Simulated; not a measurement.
# Mg3Pd5: a listed cell, distorted in several ways

Aim: see how energy, forces, stress and gap of Mg3Pd5 answer to moves of single atoms, further strains and shifts, other functionals. Nothing is relaxed unless a step says so.

Program: an electronic-structure code. Level of theory: DFT PBEsol, scalar-relativistic, plane waves, PAW. These are calculated values, not measurements.

1 further run of the same task is left out (it didn't finish).

### 1 The structure to begin with

Symmetry: Pbam, No. 55, orthorhombic system. Conventional cell: a = 5.469 Å, b = 10.665 Å, c = 4.214 Å, α = 90.00°, β = 90.00°, γ = 90.00°. Around Mg (site symmetry 2/m) lie 8 Pd at 2.62 to 2.73 Å. Mg (site symmetry m) is surrounded by 10 Pd at 2.68 to 2.86 Å. Pd (site symmetry m) is surrounded by 6 Mg at 2.62 to 2.82 Å and 7 Pd at 2.87 to 3.10 Å. Pd (site symmetry m) is surrounded by 5 Mg at 2.66 to 2.86 Å and 7 Pd at 2.74 to 2.96 Å. Pd (site symmetry 2/m) has 6 Mg at 2.72 to 2.73 Å and 6 Pd at 2.78 to 2.99 Å as nearest neighbours.

As a file:

```
CELL_PARAMETERS angstrom
5.46888 0.00000 0.00000
0.00000 10.66486 0.00000
0.00000 0.00000 4.21356
ATOMIC_POSITIONS crystal
Mg 0.50000 0.00000 0.00000
Mg 0.00000 0.50000 0.00000
Mg 0.66711 0.63670 0.50000
Mg 0.33289 0.36330 0.50000
Mg 0.83289 0.13670 0.50000
Mg 0.16711 0.86330 0.50000
Pd 0.67991 0.88774 0.50000
Pd 0.32009 0.11226 0.50000
Pd 0.82009 0.38774 0.50000
Pd 0.17991 0.61226 0.50000
Pd 0.90015 0.74398 0.00000
Pd 0.09985 0.25602 0.00000
Pd 0.59985 0.24398 0.00000
Pd 0.40015 0.75602 0.00000
Pd 0.50000 0.50000 0.00000
Pd 0.00000 0.00000 0.00000
```

The structure comes from the Materials Project (structure only).

### 2 One atom moved

What differs from the listed cell: atom 4 (Mg) moved by 0.23 Å.

Contents of input.yaml:

```yaml
crystal:
  lattice:
    - [5.46888319, 0.0, 0.0]
    - [0.0, 10.6648641501, 0.0]
    - [0.0, 0.0, 4.21355893]
  atoms:
    - { symbol: Mg, position: [0.5, 0.0, 0.0] }
    - { symbol: Mg, position: [0.0, 0.5, 0.0] }
    - { symbol: Mg, position: [0.66710809, 0.63669737, 0.5] }
    - { symbol: Mg, position: [0.3522870948, 0.3786042783, 0.4732055486] }
    - { symbol: Mg, position: [0.83289191, 0.13669737, 0.5] }
    - { symbol: Mg, position: [0.16710809, 0.86330263, 0.5] }
    - { symbol: Pd, position: [0.67990909, 0.88773814, 0.5] }
    - { symbol: Pd, position: [0.32009091, 0.11226186, 0.5] }
    - { symbol: Pd, position: [0.82009091, 0.38773814, 0.5] }
    - { symbol: Pd, position: [0.17990909, 0.61226186, 0.5] }
    - { symbol: Pd, position: [0.90015271, 0.74398374, 0.0] }
    - { symbol: Pd, position: [0.09984729, 0.25601626, 0.0] }
    - { symbol: Pd, position: [0.59984729, 0.24398374, 0.0] }
    - { symbol: Pd, position: [0.40015271, 0.75601626, 0.0] }
    - { symbol: Pd, position: [0.5, 0.5, 0.0] }
    - { symbol: Pd, position: [0.0, 0.0, 0.0] }
basis:
  ecutwfc: 420
kpoints:
  mp_grid: { grid: [6, 4, 8] }
hamiltonian:
  xc: pbesol
scf:
  occupations: { method: gaussian, width: 0.1 }
output:
  forces: true
  stress: true
  eigenvalues: true
```

On the command line:

```console
> dft run input.yaml --threads 4 --pin off --max-ram 7168MiB --backend cpu --events-out ev --progress --plain --runs-dir out
```

What it wrote, shortened:

```text
Warning: RAYON_NUM_THREADS=4 ignored (pool sized by the plan → 4); use --threads N
[...]
Pseudopotentials: kind: paw
Pseudopotential: Mg, paw, valence charge 10, recommended cutoff 420 eV (normal), Mg.paw
Pseudopotential: Pd, paw, valence charge 18, recommended cutoff 420 eV (normal), Pd.paw
Functional definition: PBEsol
[...]
Crystal: 16 atoms, lattice volume = 245.755 Å³
Basis set: ecut = 420 eV, 4807 PW (Γ), exchange–correlation on 80×144×60 points (8 copies of the dense FFT grid, shifted against one another)
Bands: 144, of which v1, the nominal top of the filled ones, is band 120 counted from 1 (119 counted from 0)
Symmetry: 1 space group operations
Space group: P1 (ITA 1), of the structure as read, at distance tolerance 6.3e-5 Å
k-points: 100 of 192 (time reversal used)
[...]
SCF iter   1: F=—  HF=-80548.465292 eV  |F-HF|=—  |Δ(HF+E_count)|=         —  Δρ=8.75e-3  dr2=1.85e-1  ethr=1.77e-3  ⟨swp⟩=5.0  Hψ=49737  notcnv=0  defer=999
[...]
SCF iter   8: F=-80548.422901 eV  HF=-80548.422901 eV  |F-HF|=3.57e-8  |Δ(HF+E_count)|=   3.55e-8  Δρ=1.98e-6  dr2=4.01e-8  ethr=4.17e-11  ⟨swp⟩=9.3  Hψ=62198  notcnv=0
[...]
SCF converged after 8 iterations
Free energy (F): -80548.422901 eV
[...]
E sigma→0 (E₀):  -80548.410367 eV
Entropy (-TS):   -0.025068 eV (-1.567 meV/atom)
Fermi energy:    14.873534 eV
[...]
--- Forces (eV/Å), atoms counted from 1 ---
  atom   1  Mg    -0.01224028     0.01056945     0.00238249
  atom   2  Mg    -0.01831486    -0.01360499    -0.06446298
  atom   3  Mg     0.04386817     0.12180228    -0.01447284
  atom   4  Mg    -0.68710871    -1.04183885     0.68871669
  atom   5  Mg     0.01251300     0.05951298    -0.02230506
  atom   6  Mg     0.01111761    -0.00231594     0.00127843
  atom   7  Pd     0.03151608    -0.04760282     0.00154205
  atom   8  Pd    -0.02282207     0.30919507     0.00596552
[...]
--- Stress (GPa, compression-positive) ---
       -1.660508       0.036893      -0.065730
        0.036893      -1.789948      -0.208218
       -0.065730      -0.208218      -1.230422
  P = ⅓ Tr σ = -1.5603 GPa (-15.603 kbar)
--- Band table (eV; the first three rows and the last of 100) ---
[...]
```

Run time: 83 s. Hardware: 4 threads of AMD EPYC 7R43 (Zen 3), shared host; peak memory 2.6 GiB.

Sizes of the forces (eV/Å): Mg1 0.02, Mg2 0.07, Mg3 0.13, Mg4 1.43, Mg5 0.06, Mg6 0.01, Pd7 0.06, Pd8 0.31, Pd9 0.37, Pd10 0.23, Pd11 0.09, Pd12 0.19, Pd13 0.13, Pd14 0.09, Pd15 0.55, Pd16 0.01.

### 3 Another functional, on a distorted cell: LDA

What differs from the listed cell: strain xx, yy, zz, yz, xz, xy = +4.5, +1.0, +3.5, +0.0, +0.0, +0.0 %; atoms moved by 0.15 Å root mean square, at most 0.27 Å.

Contents of input.yaml:

```yaml
crystal:
  lattice:
    - [5.7133422686, 0.0, 0.0]
    - [0.0, 10.771086197, 0.0]
    - [0.0, 0.0, 4.3619604755]
  atoms:
    - { symbol: Mg, position: [0.5, 0.0, 0.0] }
    - { symbol: Mg, position: [0.0, 0.5, 0.0] }
    - { symbol: Mg, position: [0.6807368489, 0.637195782, 0.5] }
    - { symbol: Mg, position: [0.3192631511, 0.362804218, 0.5] }
    - { symbol: Mg, position: [0.8192631511, 0.137195782, 0.5] }
    - { symbol: Mg, position: [0.1807368489, 0.862804218, 0.5] }
    - { symbol: Pd, position: [0.6955482203, 0.8944559548, 0.5] }
    - { symbol: Pd, position: [0.3044517797, 0.1055440452, 0.5] }
    - { symbol: Pd, position: [0.8044517797, 0.3944559548, 0.5] }
    - { symbol: Pd, position: [0.1955482203, 0.6055440452, 0.5] }
    - { symbol: Pd, position: [0.9324058933, 0.7629363411, 0.0] }
    - { symbol: Pd, position: [0.0675941067, 0.2370636589, 0.0] }
    - { symbol: Pd, position: [0.5675941067, 0.2629363411, 0.0] }
    - { symbol: Pd, position: [0.4324058933, 0.7370636589, 0.0] }
    - { symbol: Pd, position: [0.5, 0.5, 0.0] }
    - { symbol: Pd, position: [0.0, 0.0, 0.0] }
basis:
  ecutwfc: 420
kpoints:
  mp_grid: { grid: [8, 4, 8] }
hamiltonian:
  xc: lda
scf:
  occupations: { method: gaussian, width: 0.1 }
output:
  forces: true
  stress: true
  eigenvalues: true
```

On the command line:

```console
> dft run input.yaml --threads 4 --pin off --max-ram 7168MiB --backend cpu --events-out ev --progress --plain --runs-dir out
```

What it wrote, shortened:

```text
Warning: RAYON_NUM_THREADS=4 ignored (pool sized by the plan → 4); use --threads N
[...]
[... 3 set-up lines as earlier in the session ...]
Functional definition: SPW92
[...]
Crystal: 16 atoms, lattice volume = 268.430 Å³
Basis set: ecut = 420 eV, 5235 PW (Γ)
Bands: 144, of which v1, the nominal top of the filled ones, is band 120 counted from 1 (119 counted from 0)
Symmetry: 8 space group operations
Space group: Pbam (ITA 55), of the structure as read, at distance tolerance 6.5e-5 Å
k-points: 75 of 256
[...]
SCF iter   1: F=—  HF=-79863.632346 eV  |F-HF|=—  |Δ(HF+E_count)|=         —  Δρ=1.11e-2  dr2=2.84e-1  ethr=1.77e-3  ⟨swp⟩=5.1  Hψ=37587  notcnv=0  defer=659
[...]
SCF iter   8: F=-79863.548364 eV  HF=-79863.548364 eV  |F-HF|=1.35e-8  |Δ(HF+E_count)|=   7.10e-8  Δρ=1.75e-6  dr2=1.87e-8  ethr=4.17e-11  ⟨swp⟩=10.1  Hψ=49957  notcnv=0
[...]
SCF converged after 8 iterations
Free energy (F): -79863.548364 eV
[...]
E sigma→0 (E₀):  -79863.530283 eV
Entropy (-TS):   -0.036162 eV (-2.260 meV/atom)
Fermi energy:    13.067668 eV
[...]
--- Forces (eV/Å), atoms counted from 1 ---
  atom   1  Mg    -0.00000000    -0.00000000     0.00000000
  atom   2  Mg     0.00000000     0.00000000     0.00000000
  atom   3  Mg     0.03431240     0.28769162     0.00000000
  atom   4  Mg    -0.03431240    -0.28769162    -0.00000000
  atom   5  Mg    -0.03431240     0.28769162     0.00000000
  atom   6  Mg     0.03431240    -0.28769162    -0.00000000
  atom   7  Pd    -0.04810950    -0.24419426    -0.00000000
  atom   8  Pd     0.04810950     0.24419426     0.00000000
[...]
--- Stress (GPa, compression-positive) ---
      -15.056415       0.000000       0.000000
        0.000000      -7.505400      -0.000000
        0.000000      -0.000000     -13.754433
  P = ⅓ Tr σ = -12.1054 GPa (-121.054 kbar)
--- Band table (eV; the first three rows and the last of 75) ---
[...]
```

Run time: 44 s. Hardware: 4 threads of AMD EPYC 7R43 (Zen 3), shared host; peak memory 2.3 GiB.

(Part 1 of 2 ends here.)
